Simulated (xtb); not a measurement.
**GFN2-xTB run of C7H16 (SMILES CCCCCCC)**

Wanted: a geometry optimisation of C7H16. 

The results are computed with xtb 6.7.1 later snapshot.

6 further runs of the same task are left out: 6 set aside as unsound or not needed.

**What was measured.**

NIST CCCBDB quotes, for the gas: mean polarisability 90.23 bohr³.

The runs below are set against these values where they give the same quantity.

### Step 1. Starting point

C7H16 has 23 atoms, charge 0, and is taken as a singlet. SMILES: `CCCCCCC`. The shape is that of a PBE0-D4/def2-TZVP optimisation. This is one conformer, not always the lowest. The run starts from this shape.

Some bond lengths: C1–C2 1.520 Å, C2–C3 1.523 Å, C3–C4 1.520 Å, C4–C5 1.519 Å, C5–C6 1.520 Å, C6–C7 1.519 Å, C1–H8 1.092 Å, C1–H9 1.093 Å, C1–H10 1.094 Å, C2–H11 1.097 Å, C2–H12 1.095 Å, C3–H13 1.096 Å, C3–H14 1.098 Å, C4–H15 1.096 Å, C4–H16 1.098 Å, C5–H17 1.098 Å. Some angles: C1–C2–C3 114.1°, C2–C3–C4 114.5°, C3–C4–C5 113.1°, C4–C5–C6 113.5°, C5–C6–C7 113.1°, C1–C2–H11 109.5°, C1–C2–H12 109.0°, C3–C2–H11 109.1°, C3–C2–H12 108.8°, C2–C1–H8 111.9°.

### Step 2. A structure relaxation at GFN2-xTB

input.inp

```
$chrg 0
$spin 0
$end
```

coord

```
$coord
      1.355311576582      6.083973258233      0.413850021293  c
      1.545229052106      4.223915833764      2.594971914336  c
     -0.112438704415      1.889537152013      2.295261350970  c
      0.605657222943      0.195208708674      0.088628155245  c
     -0.997208475965     -2.180743947818     -0.076344935435  c
     -0.291584741030     -3.890379172767     -2.273151555312  c
     -1.905221878848     -6.259150869985     -2.417526631234  c
      2.014825994076      5.259674722671     -1.360035891893  h
      2.490659032257      7.771309714911      0.769307505335  h
     -0.599988044569      6.693220960812      0.129446239537  h
      3.516591345316      3.630163885406      2.828920008565  h
      1.027633066571      5.188054102548      4.351472347176  h
     -0.030424590606      0.776866409834      4.040801372287  h
     -2.090037093836      2.479320675509      2.086824559424  h
      0.442951803612      1.240605200817     -1.691304881540  h
      2.603664654509     -0.335993304958      0.259270424299  h
     -2.995782825369     -1.649919879411     -0.237916519090  h
     -0.835447919697     -3.243714892920      1.697163032526  h
      1.705477827475     -4.417234816313     -2.110068190757  h
     -0.456368859097     -2.826652337215     -4.043258016249  h
     -3.904174173477     -5.784640640092     -2.643726848351  h
     -1.727776595745     -7.385994558100     -0.693907432963  h
     -1.361169727568     -7.457048260386     -4.008487055556  h
$end
```

Command:

```
$ xtb coord -I input.inp --gfn 2 -o vtight > coord.out
```

Standard output:

```text
* xtb version 6.7.1
   ID    Z sym.   atoms
    1    6 c      1-7
    2    1 h      8-23

           -------------------------------------------------
          |                Calculation Setup                |
           -------------------------------------------------

          program call               : xtb coord -I input.inp --gfn 2 -o vtight
          coordinate file            : coord
          omp threads                :                     1

           -------------------------------------------------
          |                 G F N 2 - x T B                 |
           -------------------------------------------------

      * Hamiltonian:
        H0-scaling (s, p, d)           1.850000    2.230000    2.230000
        zeta-weighting                 0.500000
      * Dispersion:
        s8                             2.700000
        a1                             0.520000
        a2                             5.000000
        s9                             5.000000
      * Repulsion:
        kExp                           1.500000    1.000000
        rExp                           1.000000
      * Coulomb:
        alpha                          2.000000
        third order                    shell-resolved
        anisotropic                    true
        a3                             3.000000
        a5                             4.000000
        cn-shift                       1.200000
        cn-exp                         4.000000
        max-rad                        5.000000

          ...................................................
          :                      SETUP                      :
          :.................................................:
          :  # basis functions                  44          :
          :  # atomic orbitals                  44          :
          :  # shells                           30          :
          :  # electrons                        44          :
          :  max. iterations                   250          :
          :  Hamiltonian                  GFN2-xTB          :
          :  restarted?                      false          :
          :  GBSA solvation                  false          :
          :  PC potential                    false          :
          :  electronic temp.          300.0000000     K    :
          :  accuracy                    1.0000000          :
          :  -> integral cutoff          0.2500000E+02      :
          :  -> integral neglect         0.1000000E-07      :
          :  -> SCF convergence          0.1000000E-05 Eh   :
          :  -> wf. convergence          0.1000000E-03 e    :
          :  Broyden damping             0.4000000          :
          :  net charge                          0          :
          :  unpaired electrons                  0          :
          ...................................................

 iter      E             dE          RMSdq      gap      omega  full diag
   1    -23.4364664 -0.234365E+02  0.249E+00   12.94       0.0  T
   2    -23.5006917 -0.642253E-01  0.128E+00   12.76       1.0  T
   3    -23.5013972 -0.705541E-03  0.694E-01   12.76       1.0  T
[... 5 lines of this table left out ...]
   9    -23.5015857 -0.120409E-09  0.101E-04   12.78     206.4  T

   *** convergence criteria satisfied after 9 iterations ***

         #    Occupation            Energy/Eh            Energy/eV
      -------------------------------------------------------------
         1        2.0000           -0.6220799             -16.9277
       ...           ...                  ...                  ...
        16        2.0000           -0.4467542             -12.1568
        17        2.0000           -0.4410966             -12.0028
        18        2.0000           -0.4319557             -11.7541
[... 8 lines of this table left out ...]
        27                          0.1357167               3.6930
       ...                                ...                  ...
        44                          0.3096858               8.4270
      -------------------------------------------------------------
                  HL-Gap            0.4696652 Eh           12.7802 eV
             Fermi-level           -0.1783700 Eh           -4.8537 eV

 SCC (total)                   0 d,  0 h,  0 min,  0.009 sec
 SCC setup                      ...        0 min,  0.000 sec (  1.033%)
 Dispersion                     ...        0 min,  0.000 sec (  1.231%)
 classical contributions        ...        0 min,  0.000 sec (  0.255%)
 integral evaluation            ...        0 min,  0.001 sec ( 12.660%)
 iterations                     ...        0 min,  0.004 sec ( 48.564%)
 molecular gradient             ...        0 min,  0.003 sec ( 34.863%)
 printout                       ...        0 min,  0.000 sec (  1.246%)

[... 3 lines left out ...]
         :: total energy             -23.156486619287 Eh    ::
[... 32 lines left out ...]
          :   energy convergence         0.1000000E-06 Eh   :
          :   grad. convergence          0.2000000E-03 Eh/α :
[... 26 lines left out ...]
 * total energy  :   -23.1564866 Eh     change       -0.9510615E-11 Eh
[... 16 lines left out ...]
 * total energy  :   -23.1572096 Eh     change       -0.7229352E-03 Eh
[... 16 lines left out ...]
 * total energy  :   -23.1573111 Eh     change       -0.1015092E-03 Eh
[... 16 lines left out ...]
 * total energy  :   -23.1573200 Eh     change       -0.8899121E-05 Eh
[... 15 lines left out ...]
 * total energy  :   -23.1573248 Eh     change       -0.4827303E-05 Eh
[... 15 lines left out ...]
 * total energy  :   -23.1573279 Eh     change       -0.3116655E-05 Eh
[... 15 lines left out ...]
 * total energy  :   -23.1573284 Eh     change       -0.4699858E-06 Eh
[... 15 lines left out ...]
 * total energy  :   -23.1573288 Eh     change       -0.3762549E-06 Eh
[... 15 lines left out ...]
 * total energy  :   -23.1573291 Eh     change       -0.3332712E-06 Eh
[... 15 lines left out ...]
 * total energy  :   -23.1573294 Eh     change       -0.3424742E-06 Eh
[... 15 lines left out ...]
 * total energy  :   -23.1573296 Eh     change       -0.1728199E-06 Eh
[... 14 lines left out ...]
 * total energy  :   -23.1573297 Eh     change       -0.6046929E-07 Eh
[... 4 lines left out ...]
   *** GEOMETRY OPTIMIZATION CONVERGED AFTER 12 ITERATIONS ***
[... 2 lines left out ...]
 total energy gain   :        -0.0008430 Eh       -0.5290 kcal/mol
[... 15 lines left out ...]
 final structure:
[... 35 lines left out ...]
          |                Final Singlepoint                |
[... 18 lines left out ...]
          :  -> SCF convergence          0.1000000E-05 Eh   :
          :  -> wf. convergence          0.1000000E-03 e    :
[... 10 lines left out ...]
   *** convergence criteria satisfied after 3 iterations ***
[... 28 lines left out ...]
         :: total energy             -23.157329661992 Eh    ::
[... 13 lines left out ...]
           -------------------------------------------------
          |                Property Printout                |
           -------------------------------------------------

    * Orbital Energies and Occupations

         #    Occupation            Energy/Eh            Energy/eV
      -------------------------------------------------------------
         1        2.0000           -0.6215572             -16.9134
       ...           ...                  ...                  ...
        10        2.0000           -0.5017872             -13.6543
        11        2.0000           -0.4905805             -13.3494
        12        2.0000           -0.4793507             -13.0438
[... 20 lines of this table left out ...]
        33                          0.1819882               4.9522
       ...                                ...                  ...
        44                          0.3213245               8.7437
      -------------------------------------------------------------
                  HL-Gap            0.4728904 Eh           12.8680 eV
             Fermi-level           -0.1774189 Eh           -4.8278 eV

     #   Z          covCN         q      C6AA      α(0)
     1   6          3.751    -0.102    22.504     6.765
     2   6          3.800    -0.053    21.520     6.605
     3   6          3.802    -0.058    21.615     6.619
[... 19 lines of this table left out ...]
    23   1          0.925     0.032     2.554     2.499

 Mol. C6AA /au·bohr⁶  :       3403.471841
 Mol. C8AA /au·bohr⁸  :      70210.673228
 Mol. α(0) /au        :         86.813900

Wiberg/Mayer (AO) data.
largest (>0.10) Wiberg bond orders for each atom

 ---------------------------------------------------------------------------
     #   Z sym  total        # sym  WBO       # sym  WBO       # sym  WBO
 ---------------------------------------------------------------------------
     1   6      3.997 --     2      1.020    10      0.988     9      0.988
                             8      0.986
     2   6      3.998 --     1      1.020     3      1.007    12      0.979
                            11      0.978
     3   6      3.997 --     4      1.008     2      1.007    13      0.977
                            14      0.977
     4   6      3.998 --     3      1.008     5      1.007    16      0.977
                            15      0.976
     5   6      3.997 --     6      1.008     4      1.007    17      0.978
                            18      0.977
     6   6      3.998 --     7      1.019     5      1.008    19      0.979
                            20      0.979
     7   6      3.997 --     6      1.019    22      0.988    21      0.988
                            23      0.988
     8   1      0.999 --     1      0.986
     9   1      0.999 --     1      0.988
    10   1      0.999 --     1      0.988
[... 12 lines of this table left out ...]
    23   1      0.999 --     7      0.988
 ---------------------------------------------------------------------------

Topologies differ in total number of bonds
Writing topology from bond orders to xtbtopo.mol

molecular dipole:
                 x           y           z       tot (Debye)
 q only:       -0.004       0.008      -0.008
   full:       -0.005       0.004      -0.006       0.023
molecular quadrupole (traceless):
                xx          xy          yy          xz          yz          zz
 q only:       -0.127       0.175       0.172      -0.055       0.045      -0.046
  q+dip:        0.799      -0.979      -0.994       0.242      -0.538       0.195
   full:        0.339      -0.419      -0.406       0.111      -0.243       0.067

           -------------------------------------------------
          |                Geometry Summary                 |
           -------------------------------------------------

      molecular mass/u    :      100.2022033
   center of mass at/Å    :        0.0114487       0.0033550       0.0354325
  moments of inertia/u·Å² :        0.6134989E+02   0.6098301E+03   0.6356405E+03
rotational constants/cm⁻¹ :        0.2747785E+00   0.2764316E-01   0.2652070E-01

 * 22 selected distances

     #   Z          #   Z                                           value/Å
     1   6          2   6                                         1.5243042
     2   6          3   6                                         1.5290895 (max)
     3   6          4   6                                         1.5272178
     4   6          5   6                                         1.5268564
     5   6          6   6                                         1.5268195
     6   6          7   6                                         1.5237673
     1   6          8   1                                         1.0867649 (min)
     1   6          9   1                                         1.0878218
     1   6         10   1                                         1.0880087
     2   6         11   1                                         1.0925174
     2   6         12   1                                         1.0928522
     3   6         13   1                                         1.0931547
     3   6         14   1                                         1.0926890
     4   6         15   1                                         1.0913141
     4   6         16   1                                         1.0928931
     5   6         17   1                                         1.0928132
     5   6         18   1                                         1.0928575
     6   6         19   1                                         1.0925622
     6   6         20   1                                         1.0925721
     7   6         21   1                                         1.0879674
     7   6         22   1                                         1.0879603
     7   6         23   1                                         1.0876348

 * 2 distinct bonds (by element types)

   Z      Z             #   av. dist./Å        max./Å        min./Å
   1 H    6 C          16     1.0907740     1.0931547     1.0867649
   6 C    6 C           6     1.5263424     1.5290895     1.5237673

optimized geometry written to: xtbopt.coord

           -------------------------------------------------
          | TOTAL ENERGY              -23.157329661992 Eh   |
          | GRADIENT NORM               0.000030118820 Eh/α |
          | HOMO-LUMO GAP              12.868001564632 eV   |
           -------------------------------------------------

------------------------------------------------------------------------
------------------------------------------------------------------------
 total:
 * wall-time:     0 d,  0 h,  0 min,  0.104 sec
 *  cpu-time:     0 d,  0 h,  0 min,  0.104 sec
 * ratio c/w:     1.000 speedup
 SCF:
 * wall-time:     0 d,  0 h,  0 min,  0.009 sec
 *  cpu-time:     0 d,  0 h,  0 min,  0.009 sec
 * ratio c/w:     1.000 speedup
 ANC optimizer:
 * wall-time:     0 d,  0 h,  0 min,  0.087 sec
 *  cpu-time:     0 d,  0 h,  0 min,  0.087 sec
 * ratio c/w:     1.000 speedup
```

Standard error:

```text
normal termination of xtb
```

It took 0.12 s on 1 thread of Arm Neoverse V1, shared host.

The path in brief:

| step | energy from the first frame kept (eV) |
| --- | --- |
| 0 | 0.0000 |
| 1 | -0.0197 |
| 2 | -0.0224 |
| 3 | -0.0227 |
| 4 | -0.0228 |
| 5 | -0.0229 |
| 6 | -0.0229 |
| 7 | -0.0229 |
| 8 | -0.0229 |
| 9 | -0.0229 |
| 10 | -0.0229 |
| 11 | -0.0229 |

After the run. Some bond lengths: C1–C2 1.524 Å, C2–C3 1.529 Å, C3–C4 1.527 Å, C4–C5 1.527 Å, C5–C6 1.527 Å, C6–C7 1.524 Å, C1–H8 1.087 Å, C1–H9 1.088 Å, C1–H10 1.088 Å, C2–H11 1.093 Å, C2–H12 1.093 Å, C3–H13 1.093 Å, C3–H14 1.093 Å, C4–H15 1.091 Å, C4–H16 1.093 Å, C5–H17 1.093 Å. Some angles: C1–C2–C3 113.2°, C2–C3–C4 113.4°, C3–C4–C5 111.8°, C4–C5–C6 112.2°, C5–C6–C7 111.9°, C1–C2–H11 109.4°, C1–C2–H12 108.8°, C3–C2–H11 109.2°, C3–C2–H12 108.5°, C2–C1–H8 111.1°.

### Step 3. Summary of results

Level: GFN2-xTB.

| quantity | value |
| --- | --- |
| total energy at the end | -23.15733 Eh |
| dipole moment | 0.02 D |
| HOMO energy | -11.26 eV |
| LUMO energy | 1.61 eV |
| HOMO–LUMO gap | 12.87 eV |
| dispersion energy | -33.90 kJ/mol |
| mean polarisability (D4 model) | 86.8 bohr³ |

What this shows: At the final geometry: Some bond lengths: C1–C2 1.524 Å, C2–C3 1.529 Å, C3–C4 1.527 Å, C4–C5 1.527 Å, C5–C6 1.527 Å, C6–C7 1.524 Å, C1–H8 1.087 Å, C1–H9 1.088 Å, C1–H10 1.088 Å, C2–H11 1.093 Å, C2–H12 1.093 Å, C3–H13 1.093 Å, C3–H14 1.093 Å, C4–H15 1.091 Å, C4–H16 1.093 Å, C5–H17 1.093 Å. Some angles: C1–C2–C3 113.2°, C2–C3–C4 113.4°, C3–C4–C5 111.8°, C4–C5–C6 112.2°, C5–C6–C7 111.9°, C1–C2–H11 109.4°, C1–C2–H12 108.8°, C3–C2–H11 109.2°, C3–C2–H12 108.5°, C2–C1–H8 111.1°. The optimisation took 12 steps and changed the energy by -0.023 eV. Mulliken charges run from -0.10 on C7 to +0.03 on H8. Experiment gives 90.2 bohr³ for the mean polarisability (NIST CCCBDB), so the computed value is 3.4 bohr³ (4 %) too low.
